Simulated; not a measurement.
# RhN2: one candidate structure, part 2 of 2

Aim: relax RhN2 from this start, structure listed in a database for this formula (Pnnm, No. 58), and see where it ends.

DFT PBE, scalar-relativistic, plane waves, PAW. The steps go on from the part before.

## 4. Changed: dr2_threshold 1.0e-09

input.yaml reads:

```yaml
crystal:
  lattice:
    - [4.0473190568, 0.0, 0.0]
    - [0.0, 4.8945581357, 0.0]
    - [0.0, 0.0, 2.8320449796]
  atoms:
    - { symbol: Rh, position: [0.5, 0.5, 0.5] }
    - { symbol: Rh, position: [0.0, 0.0, 0.0] }
    - { symbol: "N", position: [0.3768351793, 0.9141949584, 0.5] }
    - { symbol: "N", position: [0.6231648207, 0.0858050416, 0.5] }
    - { symbol: "N", position: [0.1231648207, 0.4141949584, 0.0] }
    - { symbol: "N", position: [0.8768351793, 0.5858050416, 0.0] }
basis:
  ecutwfc: 420
kpoints:
  mp_grid: { grid: [10, 8, 14] }
hamiltonian:
  xc: pbe
scf:
  occupations: { method: gaussian, width: 0.1 }
  convergence: { dr2_threshold: 1.0e-09 }
output:
  forces: true
  eigenvalues: true
  stress: true
```

Started as:

```
> dft run input.yaml --threads 1 --pin off --max-ram 2560MiB --backend cpu --events-out ev --progress --plain --runs-dir out
```

Standard output, cut to the lines that bear on the results:

```text
Warning: output.stress: scf.convergence.dr2_threshold = 1e-9 eV is looser than the 6e-10 eV advised for a printed stress (1e-10 eV for each atom of the cell: 6). What an SCF threshold leaves in a stress goes as its square root, and in the free energy as the threshold itself, and one [...]
Warning: RAYON_NUM_THREADS=1 ignored (pool sized by the plan → 1); use --threads N
[...]
Pseudopotentials: kind: paw
Pseudopotential: Rh, paw, valence charge 17, recommended cutoff 420 eV (normal), Rh.paw
Pseudopotential: N, paw, valence charge 5, recommended cutoff 420 eV (normal), N.paw
Functional definition: PBE
[...]
Crystal: 6 atoms, lattice volume = 56.102 Å³
Basis set: ecut = 420 eV, 1117 PW (Γ), exchange–correlation on 60×72×40 points (8 copies of the dense FFT grid, shifted against one another)
Bands: 33, of which v1, the nominal top of the filled ones, is band 27 counted from 1 (26 counted from 0)
Symmetry: 8 space group operations
Space group: Pnnm (ITA 58), of the structure as read, at distance tolerance 3.8e-5 Å
k-points: 240 of 1120
[...]
SCF iter   1: F=—  HF=-14339.652830 eV  |F-HF|=—  |Δ(HF+E_count)|=         —  Δρ=2.22e-2  dr2=6.60e-2  ethr=1.77e-3  ⟨swp⟩=5.7  Hψ=30829  notcnv=0  defer=19
[...]
SCF iter   9: F=-14339.638687 eV  HF=-14339.638687 eV  |F-HF|=2.00e-11  |Δ(HF+E_count)|=  4.22e-10  Δρ=3.78e-7  dr2=4.46e-11  ethr=1.85e-12  ⟨swp⟩=8.6  Hψ=29761  notcnv=0
[...]
SCF converged after 9 iterations
Free energy (F): -14339.638687 eV
[...]
E sigma→0 (E₀):  -14339.630784 eV
Entropy (-TS):   -0.015805 eV (-2.634 meV/atom)
Fermi energy:    15.879327 eV
[...]
--- Forces (eV/Å), atoms counted from 1 ---
  atom   1  Rh     0.00000000     0.00000000     0.00000000
  atom   2  Rh     0.00000000    -0.00000000     0.00000000
  atom   3  N      0.00004804     0.00002568     0.00000000
  atom   4  N     -0.00004804    -0.00002568     0.00000000
  atom   5  N     -0.00004804     0.00002568     0.00000000
  atom   6  N      0.00004804    -0.00002568     0.00000000
[...]
--- Stress (GPa, compression-positive) ---
       -0.009057       0.000000       0.000000
        0.000000      -0.001857       0.000000
        0.000000       0.000000      -0.000551
  P = ⅓ Tr σ = -0.0038 GPa (-0.038 kbar)
--- Band table (eV; the first three rows and the last of 240) ---
[...]
```

Wall time 20 s (1 thread of Intel Xeon 6975P-C (Granite Rapids), shared host); peak memory 0.58 GiB.

| run | ending | energy change | pressure (GPa) | gap (eV) | force (eV/Å) | cycles | time |
| --- | --- | --- | --- | --- | --- | --- | --- |
| step 3 | converged | 0 | 0.0 | 0.00 | 0.00 | - | 2.9 min |
| variant | converged | 0.0 meV/atom | 0.0 | 0.00 | 0.00 | 9 | 20 s |

Same state: the changed convergence setting leaves the energy within 0.5 meV/atom.

## 5. Results

What follows sums up all 2 parts. Changes of volume or cell count from the first structure of part 1.

Formation energies count from the elements, computed with the same settings in runs not shown here.

```
                          quantity                                                                      value
                              cell  a = 4.047 Å, b = 4.895 Å, c = 2.832 Å, α = 90.00°, β = 90.00°, γ = 90.00°
                       space group                                                              Pnnm (No. 58)
                            volume                                                               9.35 Å³/atom
                   gap on the mesh                                                               none (metal)
formation energy from the elements                                                             +0.367 eV/atom
```

The space group stayed Pnnm, and from the first guess the volume went from 9.50 to 9.35 Å³/atom. The formation energy of +0.37 eV/atom is positive, so the elements lie lower than this structure; another structure of the compound can lie lower.
